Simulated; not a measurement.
## Molecular dynamics of Cs2RbAsF6

Input:

```yaml
crystal:
  lattice:
    - [9.685852, 0.0, 0.0]
    - [0.0, 9.685852, 0.0]
    - [0.0, 0.0, 9.685852]
  atoms:
    - { symbol: Cs, position: [0.71145887, 0.72408292, 0.74252185] }
    - { symbol: Cs, position: [0.27867058, 0.22820164, 0.2576978] }
    - { symbol: Rb, position: [0.4978158, 0.49824232, 0.50791489] }
    - { symbol: As, position: [0.0021064, 0.02088793, 0.01331745] }
    - { symbol: F, position: [0.22277381, 0.51161739, 0.42477503] }
    - { symbol: F, position: [0.50904718, 0.45022197, 0.23499787] }
    - { symbol: F, position: [0.80675575, 0.50832759, 0.53662901] }
    - { symbol: F, position: [0.50772466, 0.20278164, 0.53226166] }
    - { symbol: F, position: [0.50078593, 0.76922601, 0.53061628] }
    - { symbol: F, position: [0.50490854, 0.48491078, 0.77007457] }
    - { symbol: Cs, position: [0.21176079, 0.27392803, 0.73338713] }
    - { symbol: Cs, position: [0.74256214, 0.77752188, 0.25340845] }
    - { symbol: Rb, position: [0.02694198, 0.00609094, 0.50701913] }
    - { symbol: As, position: [0.49716234, 0.47802088, -0.00187622] }
    - { symbol: F, position: [0.75635333, -0.00527344, 0.5534486] }
    - { symbol: F, position: [-0.01722228, 0.01450206, 0.22106238] }
    - { symbol: F, position: [0.29923177, -0.02746913, 0.52553238] }
    - { symbol: F, position: [-0.02422041, 0.74921196, 0.46443685] }
    - { symbol: F, position: [0.01185371, 0.29051178, 0.53805872] }
    - { symbol: F, position: [0.00215417, 0.0426828, 0.78309343] }
    - { symbol: Cs, position: [0.26256836, 0.74648929, 0.23869786] }
    - { symbol: Cs, position: [0.77494053, 0.24097736, 0.7315736] }
    - { symbol: Rb, position: [-0.0064562, 0.49589701, -0.01200612] }
    - { symbol: As, position: [0.51758829, -0.0128986, 0.51020584] }
    - { symbol: F, position: [0.71090386, 0.46134162, -0.01866186] }
    - { symbol: F, position: [0.04648316, 0.53245757, 0.71385936] }
    - { symbol: F, position: [0.26779029, 0.51311588, -0.01996498] }
    - { symbol: F, position: [0.00991398, 0.22307258, 0.01906237] }
    - { symbol: F, position: [-0.0115572, 0.79996379, 0.0406388] }
    - { symbol: F, position: [-0.06101761, 0.47557756, 0.29752791] }
    - { symbol: Cs, position: [0.73905869, 0.26361169, 0.23715932] }
    - { symbol: Cs, position: [0.24442521, 0.74435132, 0.77435084] }
    - { symbol: Rb, position: [0.50782739, -0.00853543, 0.0075996] }
    - { symbol: As, position: [-0.00253049, 0.50890981, 0.49006012] }
    - { symbol: F, position: [0.22543889, 0.01243015, 0.02270275] }
    - { symbol: F, position: [0.5391002, -0.00619239, 0.69831111] }
    - { symbol: F, position: [0.78423473, 0.05091583, 0.00885168] }
    - { symbol: F, position: [0.51084099, 0.70708416, -0.01869394] }
    - { symbol: F, position: [0.48188039, 0.28578102, -0.01028552] }
    - { symbol: F, position: [0.48353061, 0.01644379, 0.27642264] }
basis:
  ecutwfc: 420.0
kpoints:
  mp_grid: { grid: [1, 1, 1] }
hamiltonian:
  xc: pbe
  dispersion: d3bj
scf:
  occupations: { method: fermi_dirac, width: 0.05 }
  lower_state_search: "off"
md:
  timestep: 2
  n_steps: 400
  ensemble: nvt_langevin
  temperature: 650.0
  initial_velocities: maxwell_boltzmann
  seed: 202062
  friction: 0.02
```

Run as:

```bash
$ dft run input.yaml --threads 2 --pin off --max-ram 5120MiB --backend cpu --events-out ev --progress --plain --runs-dir out
```

It goes on from the last frame of an earlier run, with new velocities.

Output, in part (step lines):

```
md step     0: t =     0.00 fs  T =   633.7 K  F+E_penalty+E_count = -97298.47837360 eV  E_kin = 3.276741 eV  (9 SCF iters)
md step     1: t =     2.00 fs  T =   641.7 K  F+E_penalty+E_count = -97298.46908625 eV  E_kin = 3.317756 eV  (9 SCF iters)
md step     2: t =     4.00 fs  T =   620.5 K  F+E_penalty+E_count = -97298.46211013 eV  E_kin = 3.208483 eV  (9 SCF iters)
md step     3: t =     6.00 fs  T =   681.8 K  F+E_penalty+E_count = -97298.46357809 eV  E_kin = 3.525406 eV  (9 SCF iters)
md step     4: t =     8.00 fs  T =   679.0 K  F+E_penalty+E_count = -97298.47123539 eV  E_kin = 3.510914 eV  (9 SCF iters)
md step     5: t =    10.00 fs  T =   660.2 K  F+E_penalty+E_count = -97298.48204845 eV  E_kin = 3.413471 eV  (8 SCF iters)
md step     6: t =    12.00 fs  T =   645.9 K  F+E_penalty+E_count = -97298.49452323 eV  E_kin = 3.339818 eV  (7 SCF iters)
md step     7: t =    14.00 fs  T =   664.3 K  F+E_penalty+E_count = -97298.49142057 eV  E_kin = 3.434479 eV  (7 SCF iters)
[... lines left out ...]
```

The steps, from the saved trajectory:

| time (fs) | T (K) | potential energy less start (eV) |
| --- | --- | --- |
| 0 | 634 | 0.000 |
| 26 | 583 | 0.092 |
| 52 | 672 | 0.266 |
| 78 | 629 | 0.796 |
| 104 | 731 | 0.899 |
| 130 | 499 | 1.032 |
| 156 | 549 | 0.747 |
| 182 | 612 | 0.254 |
| 208 | 600 | 0.268 |
| 234 | 853 | 0.513 |
| 260 | 596 | 1.396 |
| 286 | 509 | 1.197 |
| 312 | 630 | 0.734 |
| 338 | 577 | 0.525 |
| 364 | 678 | 0.371 |
| 390 | 704 | 0.704 |
| 416 | 776 | 0.800 |
| 442 | 561 | 0.858 |
| 468 | 633 | 0.715 |
| 494 | 618 | 0.503 |
| 520 | 631 | 0.733 |
| 546 | 674 | 0.427 |
| 572 | 555 | 0.699 |
| 598 | 619 | 0.305 |
| 624 | 621 | 0.685 |
| 650 | 697 | 0.782 |
| 676 | 602 | 1.184 |
| 702 | 614 | 0.775 |
| 728 | 672 | 0.939 |
| 754 | 755 | 1.521 |
| 780 | 581 | 1.436 |

The run went to its last step. A run of 0.8 ps of so small a system gives no equilibrium averages. Limits of this set-up: coarse k mesh.

Mean squared displacements from the first frame to the last, about the centre of mass: Cs 0.35 Å², Rb 0.24 Å², As 0.09 Å², F 0.60 Å².

Last frame:

```xyz
40
Lattice="9.6859 0.0000 0.0000 0.0000 9.6859 0.0000 0.0000 0.0000 9.6859" Properties=species:S:1:pos:R:3
Cs 7.575 7.402 7.507
Cs 2.896 2.027 1.857
Rb 4.698 5.304 4.538
As 0.070 0.251 -0.140
F 2.088 4.999 5.265
F 4.467 5.709 2.002
F 7.409 5.476 5.032
F 5.206 2.246 4.036
F 4.861 7.859 4.572
F 5.134 4.901 7.783
Cs 2.660 2.445 7.202
Cs 7.202 7.406 2.205
Rb -0.070 0.506 4.622
As 4.772 4.922 -0.120
F 7.394 -0.039 3.606
F 0.296 0.516 2.170
F 3.290 0.358 4.912
F 0.340 7.338 4.946
F 0.160 3.284 4.916
F -0.145 0.013 7.636
Cs 1.864 7.666 2.458
Cs 7.254 2.662 7.086
Rb 0.160 4.987 0.087
As 5.252 0.055 4.383
F 6.662 4.806 0.028
F -0.083 4.978 6.823
F 2.758 5.274 -0.529
F 0.107 2.266 -0.370
F 0.348 7.366 -0.550
F 0.042 5.401 2.595
Cs 7.536 2.736 2.158
Cs 2.596 7.168 6.959
Rb 4.794 -0.133 -0.586
As 0.008 5.267 4.900
F 2.166 0.380 -0.295
F 6.371 0.009 6.330
F 7.717 0.106 -0.088
F 5.194 6.899 -0.473
F 4.786 2.453 -0.249
F 4.909 -0.076 2.474
```

The run took 28 min on 2 threads of Intel(R) Xeon(R) Platinum 8488C (Sapphire Rapids), on a shared host, peak memory 1.1 GiB.
